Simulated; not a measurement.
CoMo: single point with PBE

Crystal: CoMo.

```xyz
2
Lattice="2.6949 0.0000 0.0000 -1.3475 2.3339 0.0000 0.0000 0.0000 4.1836" Properties=species:S:1:pos:R:3 pbc="T T T"
Mo    0.0000    1.5559    0.0000
Co    1.3475    0.7780    2.0918
```

The cell comes from a database or a generator and needn't be the stable form of this composition.

* Program: an electronic-structure code
* Task: single point
* Functional: PBE
* Potentials or basis: built-in PAW
* Cutoff: 420 eV (not typed: the program's choice for these potentials)
* k mesh: 11 × 11 × 7
* Occupations: gaussian, width 0.028 eV
* Spin: collinear spin, ferromagnetic start
* Starting moments: [1.0, 2.0] μB

```json
{"Pressure": "2.1 GPa", "Band gap on the k mesh": "none (metal or under the smearing width)", "Net moment": "0.59 μB per cell", "Absolute moment": "0.77 μB per cell", "Site moments": "Mo -0.04; Co +0.68 μB"}
```

Stress tensor (GPa, compression positive):
```
1.15 0.00 0.00
0.00 1.15 0.00
0.00 0.00 4.12
```

Levels at points of the mesh, in eV from the Fermi level:
Spin up:
```csv
k point,band 12,band 13,band 14,band 15,band 16,band 17,band 18,band 19,band 20,band 21
"(0.00, 0.00, 0.00)",-1.86,-1.47,-1.24,-1.24,-0.49,-0.49,1.40,2.85,2.85,10.20
```
Spin down:
```csv
k point,band 11,band 12,band 13,band 14,band 15,band 16,band 17,band 18,band 19,band 20
"(0.00, 0.00, 0.00)",-1.13,-1.13,-1.02,-0.76,-0.76,-0.42,-0.42,1.36,2.86,2.86
```

Wall time 12 s on 2 threads of Intel(R) Xeon(R) Processor @ 2.50GHz (Skylake/Cascade Lake), on a shared host, peak memory 0.41 GiB.
